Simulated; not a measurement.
# InSe₂: a line through an energy map

How does the energy of InSe₂ (P4/nmm, No. 129; 6 atoms in the cell) vary with amplitude of mode 1 (49i cm⁻¹), at amplitude of mode 2 (31i cm⁻¹) = −0.15 Å?

Method: DFT LDA, scalar-relativistic, plane waves, PAW.

5 further runs of the same task are left out: 5 set aside as unsound or not needed.

### 1 The structure to begin with

Symmetry: P4/nmm, No. 129, tetragonal system. The conventional cell has a = 3.807 Å, b = 3.807 Å, c = 9.216 Å, α = 90.00°, β = 90.00°, γ = 90.00°. In (site symmetry 4mm) is surrounded by 5 Se at 2.77 to 3.08 Å. Around Se (site symmetry 4mm) lie 5 In at 2.77 to 3.08 Å. Se (site symmetry -4m2) is surrounded by 4 Se at 2.69 Å.

As a file:

```cif
data_structure
_symmetry_space_group_name_H-M 'P4/nmm:1'
_symmetry_Int_Tables_number 129
_cell_length_a 3.8073
_cell_length_b 3.8073
_cell_length_c 9.2164
_cell_angle_alpha 90.000
_cell_angle_beta 90.000
_cell_angle_gamma 90.000
_cell_volume 133.59
loop_
_atom_site_label
_atom_site_type_symbol
_atom_site_symmetry_multiplicity
_atom_site_Wyckoff_symbol
_atom_site_fract_x
_atom_site_fract_y
_atom_site_fract_z
_atom_site_occupancy
In1 In 2 c 0.00000 0.50000 0.70174 1
Se1 Se 2 c 0.00000 0.50000 0.36720 1
Se2 Se 2 a 0.00000 0.00000 0.00000 1
```

It goes back to an entry of the Materials Project, which need not be the stable form.

This cell was relaxed beforehand with the same method: volume 22.27 Å³/atom, gap on the mesh none (metal).

### 2 Plan of the line

The energy is mapped over two normal modes frozen in (zone-centre modes of the cell shown).

- amplitude of mode 1 (49i cm⁻¹), largest displacement: 9 values from −0.219 to 0.219 Å
- amplitude of mode 2 (31i cm⁻¹), largest displacement: 9 values from −0.60 to 0.60 Å

Nothing else is relaxed (the cell and all other modes fixed). Energies count from the relaxed high-symmetry cell. Points are written as (first, second).

The modes come from a phonon run on the reference cell, made beforehand.

Displacement patterns for an amplitude of 1 (Å):

```tsv
atom	x1	y1	z1	x2	y2	z2
In1	0.000	0.000	0.000	-0.439	0.000	0.000
In2	0.000	0.000	0.000	-0.439	0.000	0.000
Se3	0.000	0.000	0.000	-0.361	0.000	0.000
Se4	0.000	0.000	0.000	-0.361	0.000	0.000
Se5	0.000	0.000	1.000	1.000	0.000	0.000
Se6	0.000	0.000	-1.000	1.000	0.000	0.000
```

### 3 Grid point (−0.219 Å, −0.15 Å)

File input.yaml:

```yaml
crystal:
  lattice:
    - [3.8072695595, 0.0, 0.0]
    - [0.0, 3.8072695595, 0.0]
    - [0.0, 0.0, 9.2163978104]
  atoms:
    - { symbol: In, position: [0.0173151136, 0.5, 0.7017381071] }
    - { symbol: In, position: [0.5173151136, 0.0, 0.2982618929] }
    - { symbol: Se, position: [0.0142234176, 0.5, 0.3672048316] }
    - { symbol: Se, position: [0.5142234176, 0.0, 0.6327951684] }
    - { symbol: Se, position: [-0.0393983136, 0.0, -0.0237619951] }
    - { symbol: Se, position: [0.4606016864, 0.5, 0.0237619951] }
basis:
  ecutwfc: 420
kpoints:
  mp_grid: { grid: [10, 10, 6] }
hamiltonian:
  xc: lda
  pseudopotentials: { kind: paw, paw: { folder: soft_1 } }
scf:
  occupations: { method: gaussian, width: 0.15 }
output:
  forces: true
  stress: true
  eigenvalues: true
```

Command:

```console
> dft run input.yaml --threads 4 --pin off --max-ram 8192MiB --backend cpu --events-out ev --progress --plain --runs-dir out
```

The log of the run (excerpt; [...] marks lines left out):

```text
Warning: <dir> the record states the generating functional pbe (its physics header spells it `PBE`), which answers neither for hamiltonian.xc's functional nor for the lda family's — results may be inconsistent (PPs are generated against a specific XC)
[...]
Warning: RAYON_NUM_THREADS=4 ignored (pool sized by the plan → 4); use --threads N
[...]
Pseudopotentials: kind: paw
Pseudopotential: In, paw, valence charge 13, recommended cutoff 420 eV (normal), <dir>
Pseudopotential: Se, paw, valence charge 16, recommended cutoff 420 eV (normal), <dir>
Functional definition: SPW92
[...]
Crystal: 6 atoms, lattice volume = 133.594 Å³
Basis set: ecut = 420 eV, 2615 PW (Γ)
Bands: 54, of which v1, the nominal top of the filled ones, is band 45 counted from 1 (44 counted from 0)
Symmetry: 4 space group operations
Space group: Pmn21 (ITA 31), of the structure as read, at distance tolerance 5.1e-5 Å
k-points: 144 of 600 (time reversal used)
[...]
SCF iter   1: F=—  HF=-32452.670229 eV  |F-HF|=—  |Δ(HF+E_count)|=         —  Δρ=5.46e-2  dr2=3.19e1  ethr=3.10e-3  ⟨swp⟩=6.4  Hψ=28808  notcnv=0  defer=6
[...]
SCF iter  12: F=-32448.831236 eV  HF=-32448.831236 eV  |F-HF|=1.74e-9  |Δ(HF+E_count)|=   2.66e-8  Δρ=2.38e-6  dr2=4.53e-9  ethr=1.11e-10  ⟨swp⟩=10.7  Hψ=37618  notcnv=0
[...]
SCF converged after 12 iterations
Free energy (F): -32448.831236 eV
[...]
E sigma→0 (E₀):  -32448.820364 eV
Entropy (-TS):   -0.021744 eV (-3.624 meV/atom)
Fermi energy:    10.008938 eV
[...]
--- Forces (eV/Å), atoms counted from 1 ---
  atom   1  In     0.00421744    -0.00000000    -0.03143053
  atom   2  In     0.00421744     0.00000000     0.03143053
  atom   3  Se    -0.05220525     0.00000000     0.08056211
  atom   4  Se    -0.05220525     0.00000000    -0.08056211
  atom   5  Se     0.04798780     0.00000000     0.30291998
  atom   6  Se     0.04798780     0.00000000    -0.30291998
[...]
--- Stress (GPa, compression-positive) ---
        0.801482       0.000000       0.000000
        0.000000      -1.489361       0.000000
        0.000000       0.000000       0.273092
  P = ⅓ Tr σ = -0.1383 GPa (-1.383 kbar)
--- Band table (eV; the first three rows and the last of 144) ---
[...]
```

Wall time 28 s (4 threads of Intel Xeon Platinum 8259CL at 2.50GHz (Skylake/Cascade Lake), shared host); peak memory 0.99 GiB.

That is 31 meV from the zero.

### 4 Changed: mp_grid.grid [7, 7, 4]

input.yaml: that of step 3 with these lines changed.

```diff
@@ -15,3 +15,3 @@
 kpoints:
-  mp_grid: { grid: [10, 10, 6] }
+  mp_grid: { grid: [7, 7, 4] }
 hamiltonian:
@@ -23,3 +23,3 @@
   forces: true
+  eigenvalues: true
   stress: true
-  eigenvalues: true
```

Command:

```console
> dft run input.yaml --threads 4 --pin off --max-ram 8192MiB --backend cpu --events-out ev --progress --plain --runs-dir out
```

The log of the run (excerpt; [...] marks lines left out):

```text
Warning: <dir> the record states the generating functional pbe (its physics header spells it `PBE`), which answers neither for hamiltonian.xc's functional nor for the lda family's — results may be inconsistent (PPs are generated against a specific XC)
[...]
Warning: RAYON_NUM_THREADS=4 ignored (pool sized by the plan → 4); use --threads N
[...]
[... 4 set-up lines as earlier in the session ...]
[...]
Crystal: 6 atoms, lattice volume = 133.594 Å³
Basis set: ecut = 420 eV, 2615 PW (Γ)
Bands: 54, of which v1, the nominal top of the filled ones, is band 45 counted from 1 (44 counted from 0)
[... 2 set-up lines as earlier in the session ...]
k-points: 48 of 196 (time reversal used)
[...]
SCF iter   1: F=—  HF=-32452.663310 eV  |F-HF|=—  |Δ(HF+E_count)|=         —  Δρ=5.53e-2  dr2=3.30e1  ethr=3.10e-3  ⟨swp⟩=6.4  Hψ=9576  notcnv=0  defer=3
[...]
SCF iter  12: F=-32448.855971 eV  HF=-32448.855971 eV  |F-HF|=1.10e-8  |Δ(HF+E_count)|=   2.07e-8  Δρ=2.10e-6  dr2=8.81e-9  ethr=1.11e-10  ⟨swp⟩=10.8  Hψ=12593  notcnv=0
[...]
SCF converged after 12 iterations
Free energy (F): -32448.855971 eV
[...]
E sigma→0 (E₀):  -32448.845552 eV
Entropy (-TS):   -0.020839 eV (-3.473 meV/atom)
Fermi energy:    10.013551 eV
[...]
--- Forces (eV/Å), atoms counted from 1 ---
  atom   1  In     0.00186930     0.00000000    -0.08495430
  atom   2  In     0.00186930     0.00000000     0.08495430
  atom   3  Se    -0.05297961     0.00000000     0.05335066
  atom   4  Se    -0.05297961     0.00000000    -0.05335066
  atom   5  Se     0.05111022     0.00000000     0.28025826
  atom   6  Se     0.05111022     0.00000000    -0.28025826
[...]
--- Stress (GPa, compression-positive) ---
        0.176733       0.000000       0.000000
        0.000000      -1.272228       0.000000
        0.000000       0.000000       0.581597
  P = ⅓ Tr σ = -0.1713 GPa (-1.713 kbar)
--- Band table (eV; the first three rows and the last of 48) ---
[...]
```

Run time: 9.3 s. Hardware: 4 threads of Intel Xeon Platinum 8259CL at 2.50GHz (Skylake/Cascade Lake), shared host; peak memory 0.63 GiB.

```tsv
run	ending	energy change	pressure (GPa)	gap (eV)	force (eV/Å)	cycles	time
step 3	converged	0	-0.1	0.00	0.31	12	28 s
variant	converged	-4.1 meV/atom	-0.2	0.00	0.28	12	9.3 s
```

Changing the k-point mesh moves the energy by -4.1 meV/atom, and the largest force goes from 0.31 to 0.28 eV/Å. The energy is not variational in the mesh, so the sign tells nothing. Cost: 9.3 s against 28 s. These settings are too coarse to quote as the system's properties.

### 5 Point (−0.164 Å, −0.15 Å)

input.yaml: that of step 3 with these lines changed.

```diff
@@ -10,4 +10,4 @@
     - { symbol: Se, position: [0.5142234176, 0.0, 0.6327951684] }
-    - { symbol: Se, position: [-0.0393983136, 0.0, -0.0237619951] }
-    - { symbol: Se, position: [0.4606016864, 0.5, 0.0237619951] }
+    - { symbol: Se, position: [-0.0393983136, 0.0, -0.0178160712] }
+    - { symbol: Se, position: [0.4606016864, 0.5, 0.0178160712] }
 basis:
```

Command:

```console
> dft run input.yaml --threads 4 --pin off --max-ram 8192MiB --backend cpu --events-out ev --progress --plain --runs-dir out
```

The log of the run (excerpt; [...] marks lines left out):

```text
[...]
SCF converged after 12 iterations
Free energy (F): -32448.854982 eV
[...]
E sigma→0 (E₀):  -32448.843890 eV
Entropy (-TS):   -0.022183 eV (-3.697 meV/atom)
Fermi energy:    9.991151 eV
[...]
--- Forces (eV/Å), atoms counted from 1 ---
  atom   1  In     0.00939143     0.00000000    -0.01771368
  atom   2  In     0.00939143     0.00000000     0.01771368
  atom   3  Se    -0.03749931     0.00000000     0.04458979
  atom   4  Se    -0.03749931     0.00000000    -0.04458979
  atom   5  Se     0.02810696     0.00000000     0.14100375
  atom   6  Se     0.02810696     0.00000000    -0.14100375
[...]
--- Stress (GPa, compression-positive) ---
        0.714158       0.000000       0.000000
        0.000000      -1.126275       0.000000
        0.000000       0.000000       0.178982
  P = ⅓ Tr σ = -0.0777 GPa (-0.777 kbar)
--- Band table (eV; the first three rows and the last of 144) ---
[...]
```

Run time: 30 s. Hardware: 4 threads of Intel Xeon Platinum 8259CL at 2.50GHz (Skylake/Cascade Lake), shared host; peak memory 0.99 GiB.

That is 8 meV from the zero.

### 6 Grid point (−0.110 Å, −0.15 Å)

input.yaml: that of step 5 with these lines changed.

```diff
@@ -10,4 +10,4 @@
     - { symbol: Se, position: [0.5142234176, 0.0, 0.6327951684] }
-    - { symbol: Se, position: [-0.0393983136, 0.0, -0.0178160712] }
-    - { symbol: Se, position: [0.4606016864, 0.5, 0.0178160712] }
+    - { symbol: Se, position: [-0.0393983136, 0.0, -0.0118809976] }
+    - { symbol: Se, position: [0.4606016864, 0.5, 0.0118809976] }
 basis:
```

Command:

```console
> dft run input.yaml --threads 4 --pin off --max-ram 8192MiB --backend cpu --events-out ev --progress --plain --runs-dir out
```

The log of the run (excerpt; [...] marks lines left out):

```text
[...]
SCF converged after 12 iterations
Free energy (F): -32448.864784 eV
[...]
E sigma→0 (E₀):  -32448.852865 eV
Entropy (-TS):   -0.023839 eV (-3.973 meV/atom)
Fermi energy:    9.977386 eV
[...]
--- Forces (eV/Å), atoms counted from 1 ---
  atom   1  In     0.01542166     0.00000000    -0.00617717
  atom   2  In     0.01542166     0.00000000     0.00617717
  atom   3  Se    -0.02063849     0.00000000     0.01809442
  atom   4  Se    -0.02063849     0.00000000    -0.01809442
  atom   5  Se     0.00521566    -0.00000000     0.04995155
  atom   6  Se     0.00521566    -0.00000000    -0.04995155
[...]
--- Stress (GPa, compression-positive) ---
        0.614411       0.000000       0.000000
        0.000000      -0.728177       0.000000
        0.000000       0.000000       0.094957
  P = ⅓ Tr σ = -0.0063 GPa (-0.063 kbar)
--- Band table (eV; the first three rows and the last of 144) ---
[...]
```

Wall time 28 s (4 threads of Intel Xeon Platinum 8259CL at 2.50GHz (Skylake/Cascade Lake), shared host); peak memory 0.99 GiB.

Energy on the map's scale: −2.1 meV.

### 7 The run at (−0.055 Å, −0.15 Å)

input.yaml: that of step 6 with these lines changed.

```diff
@@ -10,4 +10,4 @@
     - { symbol: Se, position: [0.5142234176, 0.0, 0.6327951684] }
-    - { symbol: Se, position: [-0.0393983136, 0.0, -0.0118809976] }
-    - { symbol: Se, position: [0.4606016864, 0.5, 0.0118809976] }
+    - { symbol: Se, position: [-0.0393983136, 0.0, -0.0059350737] }
+    - { symbol: Se, position: [0.4606016864, 0.5, 0.0059350737] }
 basis:
```

Command:

```console
> dft run input.yaml --threads 4 --pin off --max-ram 8192MiB --backend cpu --events-out ev --progress --plain --runs-dir out
```

The log of the run (excerpt; [...] marks lines left out):

```text
Warning: <dir> the record states the generating functional pbe (its physics header spells it `PBE`), which answers neither for hamiltonian.xc's functional nor for the lda family's — results may be inconsistent (PPs are generated against a specific XC)
[...]
Warning: RAYON_NUM_THREADS=4 ignored (pool sized by the plan → 4); use --threads N
[...]
[... 4 set-up lines as earlier in the session ...]
[...]
Crystal: 6 atoms, lattice volume = 133.594 Å³
Basis set: ecut = 420 eV, 2615 PW (Γ)
Bands: 54, of which v1, the nominal top of the filled ones, is band 45 counted from 1 (44 counted from 0)
[... 2 set-up lines as earlier in the session ...]
k-points: 144 of 600 (time reversal used)
[...]
SCF iter   1: F=—  HF=-32452.747970 eV  |F-HF|=—  |Δ(HF+E_count)|=         —  Δρ=5.43e-2  dr2=3.18e1  ethr=3.10e-3  ⟨swp⟩=6.2  Hψ=28582  notcnv=0  defer=1
[...]
SCF iter  12: F=-32448.868315 eV  HF=-32448.868315 eV  |F-HF|=7.08e-9  |Δ(HF+E_count)|=   1.79e-8  Δρ=1.99e-6  dr2=5.21e-9  ethr=1.11e-10  ⟨swp⟩=10.6  Hψ=37291  notcnv=0
[...]
SCF converged after 12 iterations
Free energy (F): -32448.868315 eV
[...]
E sigma→0 (E₀):  -32448.855032 eV
Entropy (-TS):   -0.026566 eV (-4.428 meV/atom)
Fermi energy:    9.971848 eV
[...]
--- Forces (eV/Å), atoms counted from 1 ---
  atom   1  In     0.02141720     0.00000000     0.00158123
  atom   2  In     0.02141720     0.00000000    -0.00158123
  atom   3  Se    -0.00144694     0.00000000     0.00205150
  atom   4  Se    -0.00144694     0.00000000    -0.00205150
  atom   5  Se    -0.01997171     0.00000000     0.02448485
  atom   6  Se    -0.01997171     0.00000000    -0.02448485
[...]
--- Stress (GPa, compression-positive) ---
        0.366948       0.000000       0.000000
        0.000000      -0.246976       0.000000
        0.000000       0.000000       0.039549
  P = ⅓ Tr σ = 0.0532 GPa (0.532 kbar)
--- Band table (eV; the first three rows and the last of 144) ---
[...]
```

It took 26 s on 4 threads of Intel Xeon Platinum 8259CL at 2.50GHz (Skylake/Cascade Lake), shared host; peak memory 0.98 GiB.

On the map this point reads −6 meV.

### 8 The run at (0.000 Å, −0.15 Å)

input.yaml: that of step 7 with these lines changed.

```diff
@@ -10,4 +10,4 @@
     - { symbol: Se, position: [0.5142234176, 0.0, 0.6327951684] }
-    - { symbol: Se, position: [-0.0393983136, 0.0, -0.0059350737] }
-    - { symbol: Se, position: [0.4606016864, 0.5, 0.0059350737] }
+    - { symbol: Se, position: [-0.0393983136, 0.0, 0.0] }
+    - { symbol: Se, position: [0.4606016864, 0.5, 0.0] }
 basis:
```

Command:

```console
> dft run input.yaml --threads 4 --pin off --max-ram 8192MiB --backend cpu --events-out ev --progress --plain --runs-dir out
```

The log of the run (excerpt; [...] marks lines left out):

```text
Warning: <dir> the record states the generating functional pbe (its physics header spells it `PBE`), which answers neither for hamiltonian.xc's functional nor for the lda family's — results may be inconsistent (PPs are generated against a specific XC)
[...]
Warning: RAYON_NUM_THREADS=4 ignored (pool sized by the plan → 4); use --threads N
[...]
[... 4 set-up lines as earlier in the session ...]
[...]
Crystal: 6 atoms, lattice volume = 133.594 Å³
Basis set: ecut = 420 eV, 2615 PW (Γ)
Bands: 54, of which v1, the nominal top of the filled ones, is band 45 counted from 1 (44 counted from 0)
[... 2 set-up lines as earlier in the session ...]
k-points: 144 of 600 (time reversal used)
[...]
SCF iter   1: F=—  HF=-32452.759427 eV  |F-HF|=—  |Δ(HF+E_count)|=         —  Δρ=5.43e-2  dr2=3.18e1  ethr=3.10e-3  ⟨swp⟩=6.2  Hψ=28536  notcnv=0  defer=2
[...]
SCF iter  12: F=-32448.871913 eV  HF=-32448.871913 eV  |F-HF|=8.73e-9  |Δ(HF+E_count)|=   1.66e-8  Δρ=2.01e-6  dr2=5.39e-9  ethr=1.11e-10  ⟨swp⟩=10.6  Hψ=37439  notcnv=0
[...]
SCF converged after 12 iterations
Free energy (F): -32448.871913 eV
[...]
E sigma→0 (E₀):  -32448.858208 eV
Entropy (-TS):   -0.027409 eV (-4.568 meV/atom)
Fermi energy:    9.969395 eV
[...]
--- Forces (eV/Å), atoms counted from 1 ---
  atom   1  In     0.02636129     0.00000000     0.00478203
  atom   2  In     0.02636129     0.00000000    -0.00478203
  atom   3  Se     0.01871137     0.00000000    -0.00342394
  atom   4  Se     0.01871137     0.00000000     0.00342394
  atom   5  Se    -0.04507491     0.00000000     0.04577192
  atom   6  Se    -0.04507491     0.00000000    -0.04577192
[...]
--- Stress (GPa, compression-positive) ---
       -0.032707       0.000000       0.000000
        0.000000       0.235288       0.000000
        0.000000       0.000000       0.021129
  P = ⅓ Tr σ = 0.0746 GPa (0.746 kbar)
--- Band table (eV; the first three rows and the last of 144) ---
[...]
```

Run time: 28 s. Hardware: 4 threads of Intel Xeon Platinum 8259CL at 2.50GHz (Skylake/Cascade Lake), shared host; peak memory 0.99 GiB.

Energy on the map's scale: −9 meV.

### 9 Point (0.055 Å, −0.15 Å)

input.yaml: that of step 8 with these lines changed.

```diff
@@ -10,4 +10,4 @@
     - { symbol: Se, position: [0.5142234176, 0.0, 0.6327951684] }
-    - { symbol: Se, position: [-0.0393983136, 0.0, 0.0] }
-    - { symbol: Se, position: [0.4606016864, 0.5, 0.0] }
+    - { symbol: Se, position: [-0.0393983136, 0.0, 0.0059350737] }
+    - { symbol: Se, position: [0.4606016864, 0.5, -0.0059350737] }
 basis:
```

Command:

```console
> dft run input.yaml --threads 4 --pin off --max-ram 8192MiB --backend cpu --events-out ev --progress --plain --runs-dir out
```

The log of the run (excerpt; [...] marks lines left out):

```text
Warning: <dir> the record states the generating functional pbe (its physics header spells it `PBE`), which answers neither for hamiltonian.xc's functional nor for the lda family's — results may be inconsistent (PPs are generated against a specific XC)
[...]
Warning: RAYON_NUM_THREADS=4 ignored (pool sized by the plan → 4); use --threads N
[...]
[... 4 set-up lines as earlier in the session ...]
[...]
Crystal: 6 atoms, lattice volume = 133.594 Å³
Basis set: ecut = 420 eV, 2615 PW (Γ)
Bands: 54, of which v1, the nominal top of the filled ones, is band 45 counted from 1 (44 counted from 0)
[... 2 set-up lines as earlier in the session ...]
k-points: 144 of 600 (time reversal used)
[...]
SCF iter   1: F=—  HF=-32452.755750 eV  |F-HF|=—  |Δ(HF+E_count)|=         —  Δρ=5.42e-2  dr2=3.17e1  ethr=3.10e-3  ⟨swp⟩=6.3  Hψ=28582  notcnv=0  defer=1
[...]
SCF iter  12: F=-32448.878024 eV  HF=-32448.878024 eV  |F-HF|=7.01e-9  |Δ(HF+E_count)|=   1.83e-8  Δρ=1.98e-6  dr2=5.16e-9  ethr=1.11e-10  ⟨swp⟩=10.6  Hψ=37372  notcnv=0
[...]
SCF converged after 12 iterations
Free energy (F): -32448.878024 eV
[...]
E sigma→0 (E₀):  -32448.865177 eV
Entropy (-TS):   -0.025694 eV (-4.282 meV/atom)
Fermi energy:    9.970855 eV
[...]
--- Forces (eV/Å), atoms counted from 1 ---
  atom   1  In     0.02847677    -0.00000000    -0.00103844
  atom   2  In     0.02847677     0.00000000     0.00103844
  atom   3  Se     0.03733669     0.00000000    -0.00001889
  atom   4  Se     0.03733669     0.00000000     0.00001889
  atom   5  Se    -0.06581656     0.00000000     0.05887503
  atom   6  Se    -0.06581656     0.00000000    -0.05887503
[...]
--- Stress (GPa, compression-positive) ---
       -0.496724       0.000000       0.000000
        0.000000       0.618899       0.000000
        0.000000       0.000000       0.064468
  P = ⅓ Tr σ = 0.0622 GPa (0.622 kbar)
--- Band table (eV; the first three rows and the last of 144) ---
[...]
```

It took 26 s on 4 threads of Intel Xeon Platinum 8259CL at 2.50GHz (Skylake/Cascade Lake), shared host; peak memory 0.99 GiB.

Energy on the map's scale: −15 meV.

### 10 Grid point (0.110 Å, −0.15 Å)

input.yaml: that of step 9 with these lines changed.

```diff
@@ -10,4 +10,4 @@
     - { symbol: Se, position: [0.5142234176, 0.0, 0.6327951684] }
-    - { symbol: Se, position: [-0.0393983136, 0.0, 0.0059350737] }
-    - { symbol: Se, position: [0.4606016864, 0.5, -0.0059350737] }
+    - { symbol: Se, position: [-0.0393983136, 0.0, 0.0118809976] }
+    - { symbol: Se, position: [0.4606016864, 0.5, -0.0118809976] }
 basis:
```

Command:

```console
> dft run input.yaml --threads 4 --pin off --max-ram 8192MiB --backend cpu --events-out ev --progress --plain --runs-dir out
```

The log of the run (excerpt; [...] marks lines left out):

```text
[...]
SCF converged after 12 iterations
Free energy (F): -32448.882543 eV
[...]
E sigma→0 (E₀):  -32448.871023 eV
Entropy (-TS):   -0.023040 eV (-3.840 meV/atom)
Fermi energy:    9.978009 eV
[...]
--- Forces (eV/Å), atoms counted from 1 ---
  atom   1  In     0.02605914     0.00000000    -0.01294111
  atom   2  In     0.02605914     0.00000000     0.01294111
  atom   3  Se     0.05226337    -0.00000000     0.01532116
  atom   4  Se     0.05226337    -0.00000000    -0.01532116
  atom   5  Se    -0.07832630     0.00000000     0.01170303
  atom   6  Se    -0.07832630     0.00000000    -0.01170303
[...]
--- Stress (GPa, compression-positive) ---
       -0.927828       0.000000       0.000000
        0.000000       0.831418       0.000000
        0.000000       0.000000       0.153562
  P = ⅓ Tr σ = 0.0191 GPa (0.191 kbar)
--- Band table (eV; the first three rows and the last of 144) ---
[...]
```

Run time: 26 s. Hardware: 4 threads of Intel Xeon Platinum 8259CL at 2.50GHz (Skylake/Cascade Lake), shared host; peak memory 0.99 GiB.

On the map this point reads −20 meV.

(Part 1 of 2 ends here.)
